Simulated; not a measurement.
# Sr3Al2O: what a guessed cell relaxes into, part 2 of 3

Where does this trial cell of Sr3Al2O go when cell and atoms are let free?

DFT PBE, scalar-relativistic, plane waves, PAW. The steps go on from the part before.

## 4. Coarse relaxation

input.yaml

```yaml
crystal:
  lattice:
    - [2.92887399, 1.69098619, 4.61178398]
    - [-2.92887399, 1.69098619, 4.61178398]
    - [0.0, -3.38197237, 4.61178398]
  atoms:
    - { symbol: Sr, position: [0.0, 0.5, 0.0] }
    - { symbol: Sr, position: [0.5, 0.0, 0.0] }
    - { symbol: Sr, position: [0.0, 0.0, 0.5] }
    - { symbol: Al, position: [0.62571901, 0.62571901, 0.62571901] }
    - { symbol: Al, position: [0.37428099, 0.37428099, 0.37428099] }
    - { symbol: O, position: [0.0, 0.0, 0.0] }
basis:
  ecutwfc: 420
kpoints:
  mp_grid: { grid: [6, 6, 6] }
hamiltonian:
  xc: pbe
scf:
  occupations: { method: gaussian, width: 0.1 }
  lower_state_search: "off"
output:
  forces: true
  stress: true
  eigenvalues: true
relax:
  adjacent_minimum: "off"
  f_tol: 0.04
  max_steps: 70
  cell: { stress_tol: 0.4 }
```

The run is started by

```sh
$ dft run input.yaml --threads 1 --pin off --max-ram 2560MiB --backend cpu --events-out ev --progress --plain --runs-dir out
```

The log of the run:

```text
Warning: RAYON_NUM_THREADS=1 ignored (pool sized by the plan → 1); use --threads N
Engine: dft, x86_64-unknown-linux-gnu
Pseudopotentials: kind: paw
Pseudopotential: Sr, paw, valence charge 10, recommended cutoff 420 eV (normal), Sr.paw
Pseudopotential: Al, paw, valence charge 3, recommended cutoff 420 eV (normal), Al.paw
Pseudopotential: O, paw, valence charge 6, recommended cutoff 420 eV (normal), O.paw
Functional definition: PBE
  parameter kappa = 0.804
  parameter beta = 0.06672455060314922
  exchange = pbe_x(kappa = kappa, mu = beta*pi^2/3)
  correlation = pbe_c(beta = beta)
Crystal: 6 atoms, lattice volume = 137.044 Å³
Basis set: ecut = 420 eV, 2691 PW (Γ), exchange–correlation on 80×80×80 points (8 copies of the dense FFT grid, shifted against one another)
Bands: 27, of which v1, the nominal top of the filled ones, is band 21 counted from 1 (20 counted from 0)
Symmetry: 12 space group operations
Space group: R-3m (ITA 166), of the structure as read, at distance tolerance 5.2e-5 Å
k-points: 32 of 216
Non-local potential: Sr, projectors of the file, l = 0: 3, l = 1: 2, l = 2: 2
Non-local potential: Al, projectors of the file, l = 0: 2, l = 1: 2, l = 2: 1
Non-local potential: O, projectors of the file, l = 0: 2, l = 1: 2, l = 2: 1
PAW form: soft (Blöchl's): semilocal exchange-correlation on the pseudo side does not see the compensation charge
PAW one-centre angular grid: Sr, 110 points (default); XC on 64 Gauss nodes
PAW one-centre angular grid: Al, 110 points (default); XC on 64 Gauss nodes
PAW one-centre angular grid: O, 110 points (default); XC on 64 Gauss nodes
Initial density: superposition of atomic densities (neutral atoms: chi_scale 0, normalization atom), corrected by the library's trained network
Initial wavefunctions: pseudopotential atomic-orbital guess
Functional: x = pbe(κ = 0.804, μ = 0.2195149727645171), c = pbe(β = 0.06672455060314922)
SCF iter   1: F=—  HF=-12271.630595 eV  |F-HF|=—  |Δ(HF+E_count)|=         —  Δρ=6.22e-3  dr2=8.06e-2  ethr=1.77e-3  ⟨swp⟩=12.8  Hψ=6581  notcnv=0
preconditioner: auto → Kerker (q_TF=auto, 2.240 Å⁻¹)  [metal: Δε(μ)=0.003 eV  Ē_g=3.982 eV  σ=0.100 eV  W_gap=0.02  n_scr=26 (ndim 8)  ℏωp=12.7 eV  f_vac=0.000  D(μ)=4.37/eV (n_scr^D=26)]
SCF iter   2: F=—  HF=-12271.620645 eV  |F-HF|=—  |Δ(HF+E_count)|=   9.95e-3  Δρ=2.46e-3  dr2=1.63e-2  ethr=1.92e-4  ⟨swp⟩=1.2  Hψ=1135  notcnv=0
SCF iter   3: F=—  HF=-12271.617292 eV  |F-HF|=—  |Δ(HF+E_count)|=   3.35e-3  Δρ=9.27e-4  dr2=3.10e-3  ethr=3.89e-5  ⟨swp⟩=2.5  Hψ=1074  notcnv=0
SCF iter   4: F=—  HF=-12271.616594 eV  |F-HF|=—  |Δ(HF+E_count)|=   6.98e-4  Δρ=3.13e-4  dr2=1.76e-4  ethr=7.38e-6  ⟨swp⟩=2.1  Hψ=1112  notcnv=0
SCF iter   5: F=—  HF=-12271.616571 eV  |F-HF|=—  |Δ(HF+E_count)|=   2.27e-5  Δρ=8.10e-5  dr2=1.89e-5  ethr=4.19e-7  ⟨swp⟩=2.1  Hψ=1149  notcnv=0
SCF iter   6: F=—  HF=-12271.616600 eV  |F-HF|=—  |Δ(HF+E_count)|=   2.89e-5  Δρ=1.71e-5  dr2=4.41e-7  ethr=4.49e-8  ⟨swp⟩=2.3  Hψ=1238  notcnv=0
SCF iter   7: F=-12271.616600 eV  HF=-12271.616600 eV  |F-HF|=1.81e-9  |Δ(HF+E_count)|=   2.17e-8  Δρ=3.85e-6  dr2=1.97e-8  ethr=2.38e-10  ⟨swp⟩=11.1  Hψ=4627  notcnv=0
SCF 1 converged in 7 iterations: F = -12271.616600 eV  dr2 = 1.97e-8
relax step   1: F+E_penalty+E_count = -12271.61660013 eV  Δ(F+E_penalty+E_count) = +0.000e0 eV  max|allowed force component| = 1.994e-1 eV/Å  Δτ_max = 0.0000 Å  P = +5.109 GPa  Ω = 137.044 Å³  (7 SCF iters, dr2 threshold 1.00e-7 eV, accepted)
Crystal: 6 atoms, lattice volume = 141.548 Å³
Basis set: ecut = 420 eV, 2781 PW (Γ), exchange–correlation on 80×80×80 points (8 copies of the dense FFT grid, shifted against one another)
Initial density: handed on by an earlier stage of this run
Initial wavefunctions: those handed on with the density
iter 1 solved again at ethr=7.72e-4 eV; its pass at ethr=3.10e-3 eV (dr2=3.24e-1 eV) is discarded
SCF iter   1: F=—  HF=-12273.458035 eV  |F-HF|=—  |Δ(HF+E_count)|=         —  Δρ=1.15e-2  dr2=3.26e-1  ethr=7.72e-4  ⟨swp⟩=1.0  Hψ=5822  notcnv=0
preconditioner: auto → Kerker (q_TF=auto, 2.228 Å⁻¹)  [metal: Δε(μ)=0.021 eV  Ē_g=4.213 eV  σ=0.100 eV  W_gap=0.12  n_scr=20 (ndim 8)  ℏωp=12.5 eV  f_vac=0.000  D(μ)=2.78/eV (n_scr^D=14)]
SCF iter   2: F=—  HF=-12273.409889 eV  |F-HF|=—  |Δ(HF+E_count)|=   4.81e-2  Δρ=7.46e-3  dr2=8.67e-2  ethr=7.72e-4  ⟨swp⟩=2.4  Hψ=1359  notcnv=0
SCF iter   3: F=—  HF=-12273.395905 eV  |F-HF|=—  |Δ(HF+E_count)|=   1.40e-2  Δρ=2.97e-3  dr2=2.72e-2  ethr=2.06e-4  ⟨swp⟩=2.0  Hψ=1217  notcnv=0  defer=1
SCF iter   4: F=—  HF=-12273.388552 eV  |F-HF|=—  |Δ(HF+E_count)|=   7.35e-3  Δρ=9.15e-4  dr2=2.13e-3  ethr=6.48e-5  ⟨swp⟩=2.2  Hψ=1058  notcnv=0  defer=1
SCF iter   5: F=—  HF=-12273.388002 eV  |F-HF|=—  |Δ(HF+E_count)|=   5.50e-4  Δρ=1.13e-4  dr2=4.31e-5  ethr=5.06e-6  ⟨swp⟩=2.0  Hψ=1080  notcnv=0  defer=1
SCF iter   6: F=—  HF=-12273.388018 eV  |F-HF|=—  |Δ(HF+E_count)|=   1.57e-5  Δρ=3.77e-5  dr2=2.13e-6  ethr=1.03e-7  ⟨swp⟩=2.0  Hψ=1422  notcnv=0  defer=4
SCF iter   7: F=-12273.388018 eV  HF=-12273.388018 eV  |F-HF|=1.04e-7  |Δ(HF+E_count)|=   2.91e-7  Δρ=1.19e-5  dr2=1.85e-7  ethr=1.43e-9  ⟨swp⟩=11.2  Hψ=4740  notcnv=0
SCF 2 converged in 7 iterations: F = -12273.388018 eV  dr2 = 1.85e-7
relax step   2: F+E_penalty+E_count = -12273.38801816 eV  Δ(F+E_penalty+E_count) = -1.771e0 eV  max|allowed force component| = 6.282e-1 eV/Å  Δτ_max = 0.0094 Å  P = +3.193 GPa  Ω = 141.548 Å³  energy of the carried Pulay correction = -2.809e-3 eV  (7 SCF iters, dr2 threshold 6.00e-7 eV, accepted)
Crystal: 6 atoms, lattice volume = 142.555 Å³
Basis set: ecut = 420 eV, 2803 PW (Γ), exchange–correlation on 80×80×80 points (8 copies of the dense FFT grid, shifted against one another)
iter 1 solved again at ethr=4.15e-4 eV; its pass at ethr=3.10e-3 eV (dr2=1.74e-1 eV) is discarded
SCF iter   1: F=—  HF=-12274.877621 eV  |F-HF|=—  |Δ(HF+E_count)|=         —  Δρ=7.94e-3  dr2=1.75e-1  ethr=4.15e-4  ⟨swp⟩=1.0  Hψ=5702  notcnv=0
preconditioner: auto → Kerker (q_TF=auto, 2.226 Å⁻¹)  [metal: Δε(μ)=0.030 eV  Ē_g=12.110 eV  σ=0.100 eV  W_gap=0.17  n_scr=20 (ndim 8)  ℏωp=18.1 eV  f_vac=0.000  D(μ)=1.37/eV (n_scr^D=6)]
SCF iter   2: F=—  HF=-12274.850868 eV  |F-HF|=—  |Δ(HF+E_count)|=   2.68e-2  Δρ=4.96e-3  dr2=6.31e-2  ethr=4.15e-4  ⟨swp⟩=2.0  Hψ=1081  notcnv=0
SCF iter   3: F=—  HF=-12274.841455 eV  |F-HF|=—  |Δ(HF+E_count)|=   9.41e-3  Δρ=3.15e-3  dr2=2.50e-2  ethr=1.50e-4  ⟨swp⟩=2.0  Hψ=1146  notcnv=0
SCF iter   4: F=—  HF=-12274.836222 eV  |F-HF|=—  |Δ(HF+E_count)|=   5.23e-3  Δρ=3.98e-4  dr2=2.64e-4  ethr=5.95e-5  ⟨swp⟩=2.1  Hψ=1318  notcnv=0  defer=1
SCF iter   5: F=—  HF=-12274.836212 eV  |F-HF|=—  |Δ(HF+E_count)|=   1.02e-5  Δρ=1.13e-4  dr2=4.16e-5  ethr=6.27e-7  ⟨swp⟩=2.0  Hψ=1421  notcnv=0  defer=1
SCF iter   6: F=—  HF=-12274.836205 eV  |F-HF|=—  |Δ(HF+E_count)|=   7.23e-6  Δρ=5.25e-5  dr2=5.68e-6  ethr=9.90e-8  ⟨swp⟩=2.1  Hψ=1150  notcnv=0  defer=1
SCF iter   7: F=-12274.836204 eV  HF=-12274.836204 eV  |F-HF|=2.20e-7  |Δ(HF+E_count)|=   5.47e-7  Δρ=1.15e-5  dr2=3.91e-7  ethr=1.43e-9  ⟨swp⟩=9.4  Hψ=5045  notcnv=0
SCF 3 converged in 7 iterations: F = -12274.836204 eV  dr2 = 3.91e-7
relax step   3: F+E_penalty+E_count = -12274.83620424 eV  Δ(F+E_penalty+E_count) = -1.448e0 eV  max|allowed force component| = 1.148e0 eV/Å  Δτ_max = 0.0712 Å  P = +2.640 GPa  Ω = 142.555 Å³  energy of the carried Pulay correction = -3.424e-3 eV  (7 SCF iters, dr2 threshold 6.00e-7 eV, accepted)
[... from here on, the SCF cycles and remarks between the steps are left out ...]
relax step   4: F+E_penalty+E_count = -12276.12998959 eV  Δ(F+E_penalty+E_count) = -1.294e0 eV  max|allowed force component| = 9.911e-1 eV/Å  Δτ_max = 0.1122 Å  P = +3.248 GPa  Ω = 142.207 Å³  energy of the carried Pulay correction = -3.212e-3 eV  (7 SCF iters, dr2 threshold 6.00e-7 eV, accepted)
relax step   5: F+E_penalty+E_count = -12276.98106164 eV  Δ(F+E_penalty+E_count) = -8.511e-1 eV  max|allowed force component| = 5.938e-1 eV/Å  Δτ_max = 0.0422 Å  P = +1.421 GPa  Ω = 149.650 Å³  energy of the carried Pulay correction = -7.639e-3 eV  (7 SCF iters, dr2 threshold 6.00e-7 eV, accepted)
relax step   6: F+E_penalty+E_count = -12277.25220574 eV  Δ(F+E_penalty+E_count) = -2.711e-1 eV  max|allowed force component| = 1.119e-1 eV/Å  Δτ_max = 0.0231 Å  P = -0.089 GPa  Ω = 157.052 Å³  energy of the carried Pulay correction = -1.182e-2 eV  (6 SCF iters, dr2 threshold 6.00e-7 eV, accepted)
relax step   7: F+E_penalty+E_count = -12277.25349969 eV  Δ(F+E_penalty+E_count) = -1.294e-3 eV  max|allowed force component| = 2.866e-2 eV/Å  Δτ_max = 0.0117 Å  P = +0.070 GPa  Ω = 156.507 Å³  energy of the carried Pulay correction = -1.152e-2 eV  (5 SCF iters, dr2 threshold 6.00e-7 eV, accepted)
relax step   8: F+E_penalty+E_count = -12277.48206257 eV  Δ(F+E_penalty+E_count) = -2.286e-1 eV  max|allowed force component| = 3.742e-2 eV/Å  Δτ_max = 0.0000 Å  P = +1.416 GPa  Ω = 156.507 Å³  stress off target by 2.02e0 GPa  SCF on the basis re-selected at this cell (its energy is not comparable with the rows above)  (7 SCF iters)
relax step   9: F+E_penalty+E_count = -12277.52283107 eV  Δ(F+E_penalty+E_count) = -4.077e-2 eV  max|allowed force component| = 5.234e-2 eV/Å  Δτ_max = 0.0075 Å  P = +0.088 GPa  Ω = 163.661 Å³  energy of the carried Pulay correction = -4.812e-3 eV  (6 SCF iters, dr2 threshold 6.00e-7 eV, accepted)
relax step  10: F+E_penalty+E_count = -12277.52419682 eV  Δ(F+E_penalty+E_count) = -1.366e-3 eV  max|allowed force component| = 6.180e-3 eV/Å  Δτ_max = 0.0002 Å  P = -0.002 GPa  Ω = 163.628 Å³  energy of the carried Pulay correction = -4.784e-3 eV  (5 SCF iters, dr2 threshold 6.00e-7 eV, accepted)
iter 1 solved again at ethr=6.28e-7 eV; its pass at ethr=3.10e-3 eV (dr2=2.64e-4 eV) is discarded
SCF iter   1: F=—  HF=-12277.529522 eV  |F-HF|=—  |Δ(HF+E_count)|=         —  Δρ=1.84e-4  dr2=8.89e-6  ethr=6.28e-7  ⟨swp⟩=3.3  Hψ=7676  notcnv=0
preconditioner: auto → Resta (q_TF=auto, 2.175 Å⁻¹)  ε∞=7.7  [insulator: Δε(μ)=0.132 eV  Ē_g=4.482 eV  σ=0.100 eV  W_gap=0.57  n_scr=26 (ndim 8)  ℏωp=11.6 eV  f_vac=0.000  D(μ)=0.99/eV (n_scr^D=0)  ε∞_Penn≈7.7]
SCF iter   2: F=—  HF=-12277.529562 eV  |F-HF|=—  |Δ(HF+E_count)|=   4.00e-5  Δρ=9.36e-5  dr2=5.17e-6  ethr=2.12e-8  ⟨swp⟩=2.0  Hψ=1421  notcnv=0
SCF iter   3: F=—  HF=-12277.529577 eV  |F-HF|=—  |Δ(HF+E_count)|=   1.53e-5  Δρ=5.09e-5  dr2=6.14e-7  ethr=1.23e-8  ⟨swp⟩=2.0  Hψ=1073  notcnv=0
SCF iter   4: F=—  HF=-12277.529583 eV  |F-HF|=—  |Δ(HF+E_count)|=   5.82e-6  Δρ=5.60e-6  dr2=9.24e-9  ethr=1.46e-9  ⟨swp⟩=2.0  Hψ=1343  notcnv=0
SCF iter   5: F=-12277.529583 eV  HF=-12277.529583 eV  |F-HF|=5.24e-10  |Δ(HF+E_count)|=   6.27e-8  Δρ=6.77e-7  dr2=3.12e-10  ethr=9.14e-12  ⟨swp⟩=7.5  Hψ=4065  notcnv=0
SCF 11 converged in 5 iterations: F = -12277.529583 eV  dr2 = 3.12e-10
relax step  11: F+E_penalty+E_count = -12277.52958336 eV  Δ(F+E_penalty+E_count) = -5.387e-3 eV  max|allowed force component| = 6.251e-3 eV/Å  Δτ_max = 0.0000 Å  P = +0.009 GPa  Ω = 163.628 Å³  stress off target by 3.04e-2 GPa  SCF on the basis re-selected at this cell (its energy is not comparable with the rows above)  (5 SCF iters)
basis re-selected at this cell: Δ(F+E_penalty+E_count) = -5.387e-3 eV, ΔP = +0.011 GPa vs the last step (what re-selecting the basis moved, of the pressure what is left beyond the Pulay correction that the steps carried, after the strain that the cell walked since its last selection, with what the two solves' SCF thresholds leave and, on support functions, any second-order correction that the steps lacked; it is no measure of the basis error at this ecutwfc). This SCF's stress stands 3.04e-2 GPa from its target on what of the cell is left free (relax.cell.stress_tol is 4.00e-1 GPa) and its largest allowed force component is 6.25e-3 eV/Å (relax.f_tol is 4.00e-2 eV/Å): within both
SCF converged after 5 iterations
Free energy (F): -12277.529583 eV
Harris-Foulkes:  -12277.529583 eV  (|F-HF|=5.24e-10)
Internal energy: -12277.524651 eV  (E = F + TS)
E sigma→0 (E₀):  -12277.527117 eV
Entropy (-TS):   -0.004932 eV (-0.822 meV/atom)
Fermi energy:    6.728577 eV
--- Per-component energies (eV) ---
  E_band       = -316.544680
  E_kinetic    = 948.900086
  E_local      = -2680.120925  (includes V_loc(G=0)·N_el)
  E_nonlocal   = 676.334801
  E_hartree    = 768.583798
  E_xc         = -670.650983
  E_vxc        = -634.659797  (∫ρ·V_xc dr)
  E_paw        = -9176.216432  (= ΣΔE_a)
  E_vpaw       = -164.168569  (= ΣTr[D̂ρ^β])
  E_aug_tail   = 0.002349  (compensation charges beyond the density's cutoff)
  E_ewald      = -2144.357346
  E_smearing   = -0.004932  (= −TS)
  E_closure    = -0.000000  (closes the sum)
  Σ components = -12277.529583   (vs F -12277.529583, Δ=0.00e0)
--- Forces (eV/Å), atoms counted from 1 ---
  atom   1  Sr     0.00000000     0.00000000     0.00000000
  atom   2  Sr     0.00000000     0.00000000     0.00000000
  atom   3  Sr    -0.00000000    -0.00000000    -0.00000000
  atom   4  Al     0.00000000    -0.00000000    -0.00625065
  atom   5  Al    -0.00000000     0.00000000     0.00625065
  atom   6  O      0.00000000     0.00000000    -0.00000000
  max |Σ_I F_I| component: 6.38e-30 eV/Å
--- Stress (GPa, compression-positive) ---
        0.028583       0.000000      -0.000000
        0.000000       0.028583      -0.000000
       -0.000000      -0.000000      -0.030396
  P = ⅓ Tr σ = 0.0089 GPa (0.089 kbar)
--- Band table (eV; the first three rows and the last of 32) ---
  k-point 0: bands = ["-28.6729", "-28.6000", "-28.6000", "-11.1220", "-10.8696", "-10.8696", "-10.6578", "-10.6578", "-10.5903", "-10.5565", "-10.4192", "-10.4192", "-10.1065", "0.4632", "4.2781", "4.3622", "4.3622", "4.9303", "5.4169", "5.9093", "5.9093", "7.1370", "7.1370", "8.1099", "8.1099", "8.1419", "9.0915"]
  k-point 1: bands = ["-28.6686", "-28.6043", "-28.6000", "-11.1041", "-10.8839", "-10.8473", "-10.7011", "-10.6590", "-10.6284", "-10.5719", "-10.5182", "-10.4285", "-9.9114", "0.5775", "4.0660", "4.3120", "4.3387", "4.3653", "5.6885", "6.0607", "6.0816", "6.9129", "7.0919", "8.1830", "8.5137", "8.5465", "9.4700"]
  k-point 2: bands = ["-28.6575", "-28.6153", "-28.5999", "-11.0701", "-10.9445", "-10.7861", "-10.7720", "-10.6743", "-10.6614", "-10.6225", "-10.5781", "-10.4436", "-9.6707", "0.8545", "3.4573", "3.8902", "4.2939", "4.2947", "5.6769", "6.0419", "6.4747", "6.6795", "7.9775", "8.1569", "9.0202", "9.2605", "9.9948"]
  k-point 31: bands = ["-28.6583", "-28.6064", "-28.6064", "-11.6786", "-10.9621", "-10.8946", "-10.8946", "-10.5493", "-10.5493", "-10.5195", "-10.4063", "-10.4063", "-9.1317", "1.3189", "3.1341", "3.5189", "3.5189", "3.5923", "5.3059", "5.7940", "5.7940", "7.5874", "7.5874", "9.2924", "9.2924", "9.7208", "10.6471"]
--- Relaxed structure (9 steps of the walk, 9 accepted, 2 SCFs on fresh bases) ---
  F+E_penalty+E_count = -12277.52958336 eV   max|allowed force component| = 6.251e-3 eV/Å   (the final SCF, on the basis selected at the relaxed cell)
  cell:  # Å, volume = 163.6280 Å³
    - [3.608133951996855, 2.0831571097688504, 3.628288122014867]
    - [-3.608133951996855, 2.0831571097688504, 3.628288122014867]
    - [-1.4959995825975095e-34, -4.166314215603987, 3.6282881242733827]
  atoms:
    - { symbol: Sr, position: [0.0, 0.5, 0.0] }
    - { symbol: Sr, position: [0.5, 0.0, 0.0] }
    - { symbol: Sr, position: [0.0, 0.0, 0.5] }
    - { symbol: Al, position: [0.6097913016961899, 0.6097913016961899, 0.6097913016961898] }
    - { symbol: Al, position: [0.3902086983038102, 0.3902086983038102, 0.39020869830381016] }
    - { symbol: O, position: [2.9256126811864984e-19, 2.9256126811864984e-19, 2.925612685909891e-19] }
```

Wall time 2.9 min (1 thread of Intel Xeon at 2.50GHz (Skylake/Cascade Lake), shared host); peak memory 0.47 GiB.

Relaxation path:

| step | E - E(step 1) (eV/cell) | largest force component (eV/Å) | pressure (GPa) | volume (Å³) |
| --- | --- | --- | --- | --- |
| 1 | 0.0000 | 0.1994 | 5.11 | 137.04 |
| 2 | -1.7714 | 0.6282 | 3.19 | 141.55 |
| 3 | -3.2196 | 1.1483 | 2.64 | 142.55 |
| 4 | -4.5134 | 0.9911 | 3.25 | 142.21 |
| 5 | -5.3645 | 0.5938 | 1.42 | 149.65 |
| 6 | -5.6356 | 0.1119 | -0.09 | 157.05 |
| 7 | -5.6369 | 0.0287 | 0.07 | 156.51 |
| 8 | -5.8655 | 0.0374 | 1.42 | 156.51 |
| 9 | -5.9062 | 0.0523 | 0.09 | 163.66 |
| 10 | -5.9076 | 0.0062 | 0.00 | 163.63 |
| 11 | -5.9130 | 0.0063 | 0.01 | 163.63 |

Step 1 is the start. Steps 8, 11 each repeat the geometry before them on a plane-wave basis chosen anew, so the energy can jump there without any move.

Lengths and angles in the start's conventional setting:

|  | before | after | change |
| --- | --- | --- | --- |
| a (Å) | 5.858 | 7.216 | +23.2 % |
| b (Å) | 5.858 | 7.216 | +23.2 % |
| c (Å) | 13.835 | 10.885 | -21.3 % |
| volume (Å³/atom) | 22.84 | 27.27 | +19.4 % |
| shortest distance (Å) | 2.859 | 2.390 | -16.4 % |
| space group (0.01 Å) | R-3m | R-3m | same |

Forces and stress were held to the start's 12 operations: a distortion of lower symmetry was not tested.

## 5. Spin check on a coarse mesh

input.yaml

```yaml
crystal:
  lattice:
    - [3.608133952, 2.0831571085, 3.6282881228]
    - [-3.608133952, 2.0831571085, 3.6282881228]
    - [0.0, -4.1663142169, 3.6282881228]
  atoms:
    - { symbol: Sr, position: [0.0, 0.5, 0.0] }
    - { symbol: Sr, position: [0.5, 0.0, 0.0] }
    - { symbol: Sr, position: [0.0, 0.0, 0.5] }
    - { symbol: Al, position: [0.6097913017, 0.6097913017, 0.6097913017] }
    - { symbol: Al, position: [0.3902086983, 0.3902086983, 0.3902086983] }
    - { symbol: O, position: [0.0, 0.0, 0.0], spin: 1.0 }
basis:
  ecutwfc: 420
kpoints:
  mp_grid: { grid: [3, 3, 3] }
hamiltonian:
  xc: pbe
scf:
  occupations: { method: gaussian, width: 0.1 }
  lower_state_search: "off"
output:
  forces: true
  stress: true
  eigenvalues: true
  populations: true
magnetization:
  spin_polarized: true
```

The run is started by

```sh
$ dft run input.yaml --threads 1 --pin off --max-ram 2560MiB --backend cpu --events-out ev --progress --plain --runs-dir out
```

The log of the run (excerpt; [...] marks lines left out):

```text
[...]
SCF converged after 16 iterations
Magnetization: 0.0000 μB (21.0000 up, 21.0000 down)
Absolute magnetization: 0.0000 μB (∫|ρ↑−ρ↓|, with the PAW one-centre terms)
Spin contamination: 0.0000 ħ² per cell (⟨S²⟩ above its minimum at these occupations)
[...]
       -0.000000      -0.168645       0.000000
       -0.000000       0.000000       0.614117
  P = ⅓ Tr σ = 0.0923 GPa (0.923 kbar)
--- Band table (eV; the first three rows and the last of 12) ---
[...]
--- Löwdin populations: 6 sites ---
  site symbol       q [e]    m [muB]
     0     Sr      8.4093     0.0000
     1     Sr      8.4093     0.0000
     2     Sr      8.4093     0.0000
     3     Al      4.3004     0.0000
     4     Al      4.3004     0.0000
     5      O      7.2939     0.0000
  spilling = 0.020890 (of n_electrons = 42.000000)
```

Wall time 14 s (1 thread of Intel Xeon at 2.50GHz (Skylake/Cascade Lake), shared host); peak memory 0.43 GiB.

Site by site:

```tsv
atom	Löwdin electrons
Sr1	8.41
Sr2	8.41
Sr3	8.41
Al4	4.30
Al5	4.30
O6	7.29
```

The Löwdin counts miss 0.88 of the 42 electrons, which the atomic orbitals do not span, so they are no charges.

The same cell is solved with trial moments on O. The largest site moment that stays is 0.00 μB and the cell's total 0.00 μB. The workflow keeps spin only above 0.25 μB on a site, so the next run goes without spin.

(Part 2 of 3 ends here.)
